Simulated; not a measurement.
# MgSi: energies, forces and stress near the listed structure

Method: DFT PBE, scalar-relativistic, plane waves, PAW.

### 1 The structure to begin with

The structure is monoclinic, space group C2/m (No. 12). The conventional cell has a = 10.661 Å, b = 2.966 Å, c = 4.776 Å, α = 90.00°, β = 110.25°, γ = 90.00°. Mg (site symmetry m) has 7 Si at 2.82 to 2.99 Å and 3 Mg at 2.97 to 3.07 Å as nearest neighbours. 

As a file:

```cif
data_structure
_symmetry_space_group_name_H-M 'C2/m'
_symmetry_Int_Tables_number 12
_cell_length_a 10.6608
_cell_length_b 2.9656
_cell_length_c 4.7757
_cell_angle_alpha 90.000
_cell_angle_beta 110.247
_cell_angle_gamma 90.000
_cell_volume 141.66
loop_
_atom_site_label
_atom_site_type_symbol
_atom_site_symmetry_multiplicity
_atom_site_Wyckoff_symbol
_atom_site_fract_x
_atom_site_fract_y
_atom_site_fract_z
_atom_site_occupancy
Mg1 Mg 4 i 0.39421 0.50000 0.68595 1
Si1 Si 4 i 0.15248 0.50000 0.84163 1
```

The structure comes from the Materials Project (structure only).

### 2 A distortion of lower symmetry

Against the listed cell: strain xx, yy, zz, yz, xz, xy = -7.2, -0.8, -3.5, -1.0, -4.0, +0.7 %; atoms moved by 0.25 Å root mean square, at most 0.31 Å.

Input file input.yaml:

```yaml
crystal:
  lattice:
    - [4.9340642473, -1.4323554168, -0.1983434557]
    - [4.9555353361, 1.5095396232, -0.2280886243]
    - [-1.7123734403, -0.056906283, 4.3916616649]
  atoms:
    - { symbol: Mg, position: [0.9410617201, 0.8833353262, 0.6499809539] }
    - { symbol: Mg, position: [0.0589382799, 0.1166646738, 0.3500190461] }
    - { symbol: Si, position: [0.6170267761, 0.6990941712, 0.867546125] }
    - { symbol: Si, position: [0.3829732239, 0.3009058288, 0.132453875] }
basis:
  ecutwfc: 420
kpoints:
  mp_grid: { grid: [14, 14, 10] }
hamiltonian:
  xc: pbe
scf:
  occupations: { method: gaussian, width: 0.1 }
output:
  forces: true
  stress: true
  eigenvalues: true
  populations: true
```

What time and memory should one allow on 1 thread of an x86-64 CPU, shared host?

About 40 s, with a peak of 1.1 GiB.
